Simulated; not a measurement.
# ZrS: a line through an energy map

How does the energy of ZrS (Fm-3m, No. 225; 2 atoms in the cell) vary with equal normal strain along x, y and z, at amplitude of mode 6 (240 cm⁻¹) = −0.144 Å?

The COD entry's cell or inner coordinates are ideal or old and differ from later refinements, so a difference from it is no clean test against experiment.

Method: DFT PBE, scalar-relativistic, plane waves, PAW.

9 further runs of the same task are left out: 9 set aside as unsound or not needed.

### Step 1. The system as given

It takes space group Fm-3m (No. 225, cubic). The conventional cell has a = 5.229 Å, b = 5.229 Å, c = 5.229 Å, α = 90.00°, β = 90.00°, γ = 90.00°. Zr (site symmetry m-3m) has 6 S at 2.61 Å as nearest neighbours. Around S (site symmetry m-3m) lie 6 Zr at 2.61 Å.

Structure file:

```
CELL_PARAMETERS angstrom
0.00000 2.61426 2.61426
2.61426 0.00000 2.61426
2.61426 2.61426 0.00000
ATOMIC_POSITIONS crystal
Zr 0.00000 0.00000 0.00000
S 0.50000 0.50000 0.50000
```

It is the result of an earlier relaxation at this level (volume 17.87 Å³/atom; gap on the mesh: none (metal)).

### Step 2. The scan

The energy is mapped over a normal mode and a strain (zone-centre modes of the cell shown) (x along [1 0 0], y along [0 1 0], z along [0 0 1] of the conventional cell).

First coordinate, amplitude of mode 6 (240 cm⁻¹), largest displacement in the unstrained cell: 11 values from −0.180 Å. Second coordinate, equal normal strain along x, y and z: 7 values from −2.50 %.

Nothing else is relaxed (the pattern is fixed in fractional coordinates). Energies count from the relaxed high-symmetry cell. Points are written as (first, second).

The modes come from a phonon run on the reference cell, made beforehand.

Displacement patterns for an amplitude of 1 (Å):

```
atom     x1     y1      z1
 Zr1  0.000  0.000  -0.351
  S2  0.000  0.000   1.000
```

### Step 3. Grid point (−0.144 Å, −1.67 %)

Input file input.yaml:

```yaml
crystal:
  lattice:
    - [0.0, 2.5706019569, 2.5706019569]
    - [2.5706019569, 0.0, 2.5706019569]
    - [2.5706019569, 2.5706019569, 0.0]
  atoms:
    - { symbol: Zr, position: [0.0096792759, 0.0096792759, -0.0096792759] }
    - { symbol: S, position: [0.4724587466, 0.4724587466, 0.5275412534] }
basis:
  ecutwfc: 420
kpoints:
  mp_grid: { grid: [14, 14, 14] }
hamiltonian:
  xc: pbe
scf:
  occupations: { method: gaussian, width: 0.15 }
output:
  forces: true
  stress: true
  eigenvalues: true
  write_density: true
  write_potential: true
  elf: true
  volumetric_format: npy
```

Launch:

```bash
> dft run input.yaml --threads 1 --pin off --max-ram 2048MiB --backend cpu --events-out ev --progress --plain --runs-dir out
```

Output (excerpt; [...] marks lines left out):

```text
Warning: RAYON_NUM_THREADS=1 ignored (pool sized by the plan → 1); use --threads N
[...]
Pseudopotentials: kind: paw
Pseudopotential: Zr, paw, valence charge 12, recommended cutoff 420 eV (normal), Zr.paw
Pseudopotential: S, paw, valence charge 6, recommended cutoff 420 eV (normal), S.paw
Functional definition: PBE
[...]
Crystal: 2 atoms, lattice volume = 33.973 Å³
Basis set: ecut = 420 eV, 645 PW (Γ), exchange–correlation on 50×50×50 points (8 copies of the dense FFT grid, shifted against one another)
Bands: 13, of which v1, the nominal top of the filled ones, is band 9 counted from 1 (8 counted from 0)
Symmetry: 8 space group operations
Space group: I4mm (ITA 107), of the structure as read, at distance tolerance 3.2e-5 Å
k-points: 244 of 2744 (time reversal used)
[...]
SCF iter   1: F=—  HF=-5088.516548 eV  |F-HF|=—  |Δ(HF+E_count)|=         —  Δρ=2.15e-3  dr2=1.07e-3  ethr=1.77e-3  ⟨swp⟩=5.6  Hψ=40508  notcnv=0
[...]
SCF iter   6: F=-5088.514134 eV  HF=-5088.514134 eV  |F-HF|=2.33e-9  |Δ(HF+E_count)|=   8.74e-8  Δρ=4.08e-6  dr2=3.43e-9  ethr=5.56e-10  ⟨swp⟩=10.7  Hψ=24120  notcnv=0
[...]
SCF converged after 6 iterations
Free energy (F): -5088.514134 eV
[...]
E sigma→0 (E₀):  -5088.505939 eV
Entropy (-TS):   -0.016390 eV (-8.195 meV/atom)
Fermi energy:    15.598696 eV
[...]
--- Forces (eV/Å), atoms counted from 1 ---
  atom   1  Zr     0.00000000    -0.00000000    -1.54874819
  atom   2  S     -0.00000000     0.00000000     1.54875659
[...]
--- Stress (GPa, compression-positive) ---
        6.790975       0.000000       0.000000
        0.000000       6.790975       0.000000
        0.000000       0.000000      17.247830
  P = ⅓ Tr σ = 10.2766 GPa (102.766 kbar)
--- Band table (eV; the first three rows and the last of 244) ---
  k-point 0: bands = ["-34.1727", "-12.1896", "-12.1437", "-12.1437", "-0.4854", "11.7240", "11.7701", "11.7701", "14.2208", "14.5410", "14.5410", "14.9476", "15.4690", "17.9886", "22.6446", "28.2814", "28.2814"]
[...]
```

Run time: 13 s. Hardware: 1 thread of AMD EPYC 7R43 (Zen 3), shared host; peak memory 0.49 GiB.

Axes a, b and c in the maps are those of this run's conventional cell (a, b, c = 3.635, 3.635, 5.141 Å).

Density in a lattice plane of the grid's cell (edges 3.64 and 5.14 Å, at 0.000 of the third edge), which holds Zr and S.

Values in e/Å³, 12 rows by 8 columns:
```
3.95 3.10 0.63 0.16 0.12 0.16 0.63 3.10
1.56 0.92 0.25 0.12 0.10 0.12 0.25 0.92
0.61 0.44 0.21 0.11 0.08 0.11 0.21 0.44
1.13 0.86 0.37 0.15 0.10 0.15 0.37 0.87
0.62 1.10 0.63 0.21 0.12 0.21 0.63 1.10
0.17 1.03 0.70 0.24 0.14 0.24 0.70 1.04
1.08 0.98 0.47 0.19 0.12 0.19 0.46 0.98
0.56 0.43 0.23 0.12 0.10 0.12 0.23 0.43
0.26 0.21 0.14 0.10 0.08 0.10 0.14 0.21
0.99 0.58 0.19 0.11 0.10 0.11 0.19 0.58
3.81 2.61 0.51 0.15 0.12 0.15 0.51 2.61
2.72 3.82 0.91 0.19 0.14 0.19 0.91 3.82
```
Columns run along the first of these edges and rows up along the second, over one cell in 8 and 12 even steps from the bottom left corner. Atoms in the plane (fractional): Zr at (0.00, 0.99), S at (0.00, 0.53).

ELF in the same plane.

Ten even steps from '0' (0.01) to '9' (0.84):
```
2589621222126985
7897411121114798
8764111121111467
3321111111111123
5444321111123444
9987642111246789
9999863212368999
4589974212479985
0169985222589961
0169985323589961
4589975323579986
8999864222468999
9998643222346899
6655432111234556
1111111111111111
2211111111111112
7753111111111357
9997311111113799
4798511121115897
0389621121126983
```
Columns run along the first of these edges and rows up along the second, over one cell in 16 and 20 even steps from the bottom left corner. Atoms in the plane (fractional): Zr at (0.00, 0.99), S at (0.00, 0.53).

Both are smooth fields of the valence electrons: close to the nuclei they are not physical.

The highest ELF values outside the cores: 0.85 in the shell around S, 0.8 Å from S.

Energy on the map's scale: 176 meV.

### Step 4. Grid point (−0.144 Å, −0.83 %)

Edit input.yaml of step 3 so:

```diff
@@ -2,5 +2,5 @@
   lattice:
-    - [0.0, 2.5706019569, 2.5706019569]
-    - [2.5706019569, 0.0, 2.5706019569]
-    - [2.5706019569, 2.5706019569, 0.0]
+    - [0.0, 2.5925617418, 2.5925617418]
+    - [2.5925617418, 0.0, 2.5925617418]
+    - [2.5925617418, 2.5925617418, 0.0]
   atoms:
```

Launch:

```bash
> dft run input.yaml --threads 1 --pin off --max-ram 2048MiB --backend cpu --events-out ev --progress --plain --runs-dir out
```

Output (excerpt; [...] marks lines left out):

```text
Warning: RAYON_NUM_THREADS=1 ignored (pool sized by the plan → 1); use --threads N
[...]
[... 4 set-up lines as earlier in the session ...]
[...]
Crystal: 2 atoms, lattice volume = 34.851 Å³
Basis set: ecut = 420 eV, 701 PW (Γ), exchange–correlation on 50×50×50 points (8 copies of the dense FFT grid, shifted against one another)
Bands: 13, of which v1, the nominal top of the filled ones, is band 9 counted from 1 (8 counted from 0)
[... 1 set-up line as earlier in the session ...]
Space group: I4mm (ITA 107), of the structure as read, at distance tolerance 3.3e-5 Å
k-points: 244 of 2744 (time reversal used)
[...]
SCF iter   1: F=—  HF=-5088.560875 eV  |F-HF|=—  |Δ(HF+E_count)|=         —  Δρ=2.12e-3  dr2=9.94e-4  ethr=1.77e-3  ⟨swp⟩=5.6  Hψ=40158  notcnv=0
[...]
SCF iter   6: F=-5088.558706 eV  HF=-5088.558706 eV  |F-HF|=4.60e-10  |Δ(HF+E_count)|=   3.69e-8  Δρ=4.86e-6  dr2=7.28e-9  ethr=5.56e-10  ⟨swp⟩=10.9  Hψ=26644  notcnv=0
[...]
SCF converged after 6 iterations
Free energy (F): -5088.558706 eV
[...]
E sigma→0 (E₀):  -5088.550330 eV
Entropy (-TS):   -0.016751 eV (-8.375 meV/atom)
Fermi energy:    15.170983 eV
[...]
--- Forces (eV/Å), atoms counted from 1 ---
  atom   1  Zr     0.00000000     0.00000000    -1.38381248
  atom   2  S     -0.00000000     0.00000000     1.38383514
[...]
--- Stress (GPa, compression-positive) ---
        2.864189       0.000000       0.000000
        0.000000       2.864189       0.000000
        0.000000       0.000000      12.508957
  P = ⅓ Tr σ = 6.0791 GPa (60.791 kbar)
--- Band table (eV; the first three rows and the last of 244) ---
  k-point 0: bands = ["-34.6622", "-12.6734", "-12.6325", "-12.6325", "-0.8010", "11.3068", "11.3618", "11.3618", "13.8470", "14.1489", "14.1489", "14.5476", "15.0524", "17.3355", "22.2093", "27.6079", "27.6079"]
[...]
```

Wall time 16 s (1 thread of AMD EPYC 7R43 (Zen 3), shared host); peak memory 0.5 GiB.

The maps below are laid out on this run's own conventional cell (a, b, c = 3.666, 3.666, 5.185 Å).

Density in a lattice plane of the grid's cell (edges 3.67 and 5.19 Å, at 0.000 of the third edge), which holds Zr and S.

Ten even steps from ' ' (0.08 e/Å³) to '@' (3.93 e/Å³):
```
%%@@@@++..              ..++@@@@
@@%%**--..              ..--**%%
++==::..                  ..::==
......                      ....
....                          ..
::....                      ....
::::::..                  ..::::
::::::::..              ..::::::
  ..::::..              ..::::..
  ..::::..              ..::::..
::::::::..              ..::::::
::::::..                  ..::::
......                      ....
                                
                                
                                
--::..                      ..::
%%##++::                  ::++##
@@@@%%==..              ..==%%@@
**@@@@++::              ::++@@@@
```
Columns run along the first of these edges and rows up along the second, over one cell in 16 and 20 even steps from the bottom left corner. Atoms in the plane (fractional): Zr at (0.00, 0.99), S at (0.00, 0.53).

ELF in the same plane.

Values, 12 rows by 8 columns:
```
0.58 0.80 0.41 0.13 0.20 0.13 0.42 0.80
0.56 0.43 0.15 0.13 0.17 0.13 0.15 0.43
0.43 0.39 0.29 0.17 0.13 0.17 0.29 0.39
0.82 0.82 0.67 0.28 0.13 0.28 0.67 0.82
0.16 0.65 0.80 0.41 0.16 0.41 0.80 0.65
0.01 0.55 0.83 0.46 0.20 0.46 0.83 0.55
0.69 0.82 0.77 0.39 0.21 0.39 0.77 0.82
0.73 0.69 0.50 0.25 0.17 0.25 0.50 0.69
0.16 0.17 0.17 0.15 0.13 0.15 0.17 0.17
0.50 0.35 0.12 0.12 0.13 0.12 0.12 0.35
0.73 0.79 0.34 0.11 0.16 0.11 0.34 0.80
0.01 0.70 0.53 0.12 0.20 0.12 0.53 0.70
```
Columns run along the first of these edges and rows up along the second, over one cell in 8 and 12 even steps from the bottom left corner. Atoms in the plane (fractional): Zr at (0.00, 0.99), S at (0.00, 0.53).

Both are smooth fields of the valence electrons: close to the nuclei they are not physical.

Maxima of ELF outside the ion cores: 0.85 in the shell around S, 0.8 Å from S.

On the map this point reads 131 meV.

### Step 5. Point (−0.144 Å, 0.00 %)

Input file input.yaml:

```yaml
crystal:
  lattice:
    - [0.0, 2.6142601006, 2.6142601006]
    - [2.6142601006, 0.0, 2.6142601006]
    - [2.6142601006, 2.6142601006, 0.0]
  atoms:
    - { symbol: Zr, position: [0.0096792759, 0.0096792759, -0.0096792759] }
    - { symbol: S, position: [0.4724587466, 0.4724587466, 0.5275412534] }
basis:
  ecutwfc: 420
kpoints:
  mp_grid: { grid: [14, 14, 14] }
hamiltonian:
  xc: pbe
scf:
  occupations: { method: gaussian, width: 0.15 }
output:
  forces: true
  stress: true
  eigenvalues: true
```

Launch:

```bash
> dft run input.yaml --threads 1 --pin off --max-ram 2048MiB --backend cpu --events-out ev --progress --plain --runs-dir out
```

Output (excerpt; [...] marks lines left out):

```text
[...]
SCF converged after 6 iterations
Free energy (F): -5088.581784 eV
[...]
E sigma→0 (E₀):  -5088.573219 eV
Entropy (-TS):   -0.017130 eV (-8.565 meV/atom)
Fermi energy:    14.759397 eV
[...]
--- Forces (eV/Å), atoms counted from 1 ---
  atom   1  Zr     0.00000000     0.00000000    -1.23088440
  atom   2  S     -0.00000000     0.00000000     1.23088485
[...]
--- Stress (GPa, compression-positive) ---
       -0.582116       0.000000       0.000000
        0.000000      -0.582116      -0.000000
        0.000000      -0.000000       8.314586
  P = ⅓ Tr σ = 2.3835 GPa (23.835 kbar)
--- Band table (eV; the first three rows and the last of 244) ---
  k-point 0: bands = ["-35.1337", "-13.1391", "-13.1029", "-13.1029", "-1.1018", "10.9081", "10.9708", "10.9708", "13.4866", "13.7720", "13.7720", "14.1625", "14.6517", "16.7115", "21.7902", "26.9627", "26.9627"]
[...]
```

It took 11 s on 1 thread of AMD EPYC 7R43 (Zen 3), shared host; peak memory 0.5 GiB.

Energy on the map's scale: 108 meV.

### Step 6. Grid point (−0.144 Å, 0.83 %)

Edit input.yaml of step 5 so:

```diff
@@ -2,5 +2,5 @@
   lattice:
-    - [0.0, 2.6142601006, 2.6142601006]
-    - [2.6142601006, 0.0, 2.6142601006]
-    - [2.6142601006, 2.6142601006, 0.0]
+    - [0.0, 2.6359584594, 2.6359584594]
+    - [2.6359584594, 0.0, 2.6359584594]
+    - [2.6359584594, 2.6359584594, 0.0]
   atoms:
```

Launch:

```bash
> dft run input.yaml --threads 1 --pin off --max-ram 2048MiB --backend cpu --events-out ev --progress --plain --runs-dir out
```

Output (excerpt; [...] marks lines left out):

```text
Warning: RAYON_NUM_THREADS=1 ignored (pool sized by the plan → 1); use --threads N
[...]
[... 4 set-up lines as earlier in the session ...]
[...]
Crystal: 2 atoms, lattice volume = 36.631 Å³
Basis set: ecut = 420 eV, 725 PW (Γ), exchange–correlation on 50×50×50 points (8 copies of the dense FFT grid, shifted against one another)
Bands: 13, of which v1, the nominal top of the filled ones, is band 9 counted from 1 (8 counted from 0)
[... 2 set-up lines as earlier in the session ...]
k-points: 244 of 2744 (time reversal used)
[...]
SCF iter   1: F=—  HF=-5088.587690 eV  |F-HF|=—  |Δ(HF+E_count)|=         —  Δρ=2.14e-3  dr2=9.67e-4  ethr=1.77e-3  ⟨swp⟩=5.5  Hψ=39697  notcnv=0
[...]
SCF iter   6: F=-5088.585721 eV  HF=-5088.585721 eV  |F-HF|=3.13e-9  |Δ(HF+E_count)|=   2.16e-8  Δρ=5.20e-6  dr2=9.45e-9  ethr=5.56e-10  ⟨swp⟩=7.0  Hψ=17170  notcnv=0
[...]
SCF converged after 6 iterations
Free energy (F): -5088.585721 eV
[...]
E sigma→0 (E₀):  -5088.576954 eV
Entropy (-TS):   -0.017534 eV (-8.767 meV/atom)
Fermi energy:    14.358446 eV
[...]
--- Forces (eV/Å), atoms counted from 1 ---
  atom   1  Zr     0.00000000     0.00000000    -1.08738718
  atom   2  S     -0.00000000     0.00000000     1.08738476
[...]
--- Stress (GPa, compression-positive) ---
       -3.636711       0.000000       0.000000
        0.000000      -3.636711      -0.000000
        0.000000       0.000000       4.561656
  P = ⅓ Tr σ = -0.9039 GPa (-9.039 kbar)
--- Band table (eV; the first three rows and the last of 244) ---
  k-point 0: bands = ["-35.5931", "-13.5927", "-13.5609", "-13.5609", "-1.3922", "10.5224", "10.5917", "10.5917", "13.1349", "13.4051", "13.4051", "13.7872", "14.2613", "16.1080", "21.3817", "26.3373", "26.3373"]
[...]
```

Run time: 12 s. Hardware: 1 thread of AMD EPYC 7R43 (Zen 3), shared host; peak memory 0.51 GiB.

Energy on the map's scale: 104 meV.

### Step 7. The run at (−0.144 Å, 1.67 %)

Edit input.yaml of step 6 so:

```diff
@@ -2,5 +2,5 @@
   lattice:
-    - [0.0, 2.6359584594, 2.6359584594]
-    - [2.6359584594, 0.0, 2.6359584594]
-    - [2.6359584594, 2.6359584594, 0.0]
+    - [0.0, 2.6579182443, 2.6579182443]
+    - [2.6579182443, 0.0, 2.6579182443]
+    - [2.6579182443, 2.6579182443, 0.0]
   atoms:
```

Launch:

```bash
> dft run input.yaml --threads 1 --pin off --max-ram 2048MiB --backend cpu --events-out ev --progress --plain --runs-dir out
```

Output (excerpt; [...] marks lines left out):

```text
Warning: RAYON_NUM_THREADS=1 ignored (pool sized by the plan → 1); use --threads N
[...]
[... 4 set-up lines as earlier in the session ...]
[...]
Crystal: 2 atoms, lattice volume = 37.554 Å³
Basis set: ecut = 420 eV, 725 PW (Γ), exchange–correlation on 54×54×54 points (8 copies of the dense FFT grid, shifted against one another)
Bands: 13, of which v1, the nominal top of the filled ones, is band 9 counted from 1 (8 counted from 0)
[... 2 set-up lines as earlier in the session ...]
k-points: 244 of 2744 (time reversal used)
[...]
SCF iter   1: F=—  HF=-5088.573630 eV  |F-HF|=—  |Δ(HF+E_count)|=         —  Δρ=2.16e-3  dr2=9.52e-4  ethr=1.77e-3  ⟨swp⟩=5.4  Hψ=39309  notcnv=0
[...]
SCF iter   6: F=-5088.571819 eV  HF=-5088.571819 eV  |F-HF|=1.00e-11  |Δ(HF+E_count)|=   4.37e-8  Δρ=3.91e-6  dr2=4.96e-9  ethr=5.56e-10  ⟨swp⟩=6.9  Hψ=17046  notcnv=0
[...]
SCF converged after 6 iterations
Free energy (F): -5088.571819 eV
[...]
E sigma→0 (E₀):  -5088.562832 eV
Entropy (-TS):   -0.017974 eV (-8.987 meV/atom)
Fermi energy:    13.963091 eV
[...]
--- Forces (eV/Å), atoms counted from 1 ---
  atom   1  Zr     0.00000000     0.00000000    -0.95132497
  atom   2  S     -0.00000000     0.00000000     0.95132401
[...]
--- Stress (GPa, compression-positive) ---
       -6.366063       0.000000       0.000000
        0.000000      -6.366063       0.000000
        0.000000       0.000000       1.172938
  P = ⅓ Tr σ = -3.8531 GPa (-38.531 kbar)
--- Band table (eV; the first three rows and the last of 244) ---
  k-point 0: bands = ["-36.0461", "-14.0398", "-14.0121", "-14.0121", "-1.6761", "10.1447", "10.2199", "10.2199", "12.7875", "13.0437", "13.0437", "13.4170", "13.8765", "15.5177", "20.9785", "25.7236", "25.7236"]
[...]
```

Run time: 12 s. Hardware: 1 thread of AMD EPYC 7R43 (Zen 3), shared host; peak memory 0.52 GiB.

That is 118 meV from the zero.

### Step 8. The run at (−0.144 Å, 2.50 %)

Edit input.yaml of step 7 so:

```diff
@@ -2,5 +2,5 @@
   lattice:
-    - [0.0, 2.6579182443, 2.6579182443]
-    - [2.6579182443, 0.0, 2.6579182443]
-    - [2.6579182443, 2.6579182443, 0.0]
+    - [0.0, 2.6796166031, 2.6796166031]
+    - [2.6796166031, 0.0, 2.6796166031]
+    - [2.6796166031, 2.6796166031, 0.0]
   atoms:
```

Launch:

```bash
> dft run input.yaml --threads 1 --pin off --max-ram 2048MiB --backend cpu --events-out ev --progress --plain --runs-dir out
```

Output (excerpt; [...] marks lines left out):

```text
[...]
SCF converged after 6 iterations
Free energy (F): -5088.541895 eV
[...]
E sigma→0 (E₀):  -5088.532675 eV
Entropy (-TS):   -0.018440 eV (-9.220 meV/atom)
Fermi energy:    13.582376 eV
[...]
--- Forces (eV/Å), atoms counted from 1 ---
  atom   1  Zr     0.00000000     0.00000000    -0.82547268
  atom   2  S     -0.00000000    -0.00000000     0.82547453
[...]
--- Stress (GPa, compression-positive) ---
       -8.738440       0.000000       0.000000
        0.000000      -8.738440       0.000000
        0.000000       0.000000      -1.807752
  P = ⅓ Tr σ = -6.4282 GPa (-64.282 kbar)
--- Band table (eV; the first three rows and the last of 244) ---
  k-point 0: bands = ["-36.4822", "-14.4701", "-14.4462", "-14.4462", "-1.9472", "9.7837", "9.8638", "9.8638", "12.4523", "12.6958", "12.6958", "13.0604", "13.5059", "14.9537", "20.5899", "25.1352", "25.1352"]
[...]
```

It took 14 s on 1 thread of AMD EPYC 7R43 (Zen 3), shared host; peak memory 0.52 GiB.

Energy on the map's scale: 148 meV.

### Step 9. Results

| equal normal strain along x, y and z (%) | step | energy (meV) | slope (meV per %) | pressure (GPa) | largest force on an atom (eV/Å) |
| --- | --- | --- | --- | --- | --- |
| −2.50 | – | 243 | −95 | 14.9 | 1.72 |
| −1.67 | 3 | 176 | −66 | 10.3 | 1.55 |
| −0.83 | 4 | 131 | −40 | 6.1 | 1.38 |
| 0.00 | 5 | 108 | −16 | 2.4 | 1.23 |
| 0.83 | 6 | 104 | 6 | −0.9 | 1.09 |
| 1.67 | 7 | 118 | 27 | −3.9 | 0.95 |
| 2.50 | 8 | 148 | 45 | −6.4 | 0.82 |

Energies count from the relaxed high-symmetry cell. Rows without a step come from runs not printed here or follow by symmetry. Slopes come from the forces (and the stress, where the cell changes), not from differences of energies.

In words: The lowest point of the line is at 0.83 %, 104 meV from the zero. A fit to energies and slopes at the lowest point and its two neighbours puts the minimum at 0.593 %, with a curvature of about 26 meV per %². The highest point computed, at −2.50 %, lies 138 meV above the lowest. This is one cut through a surface in two coordinates; the map's lowest point lies off it.
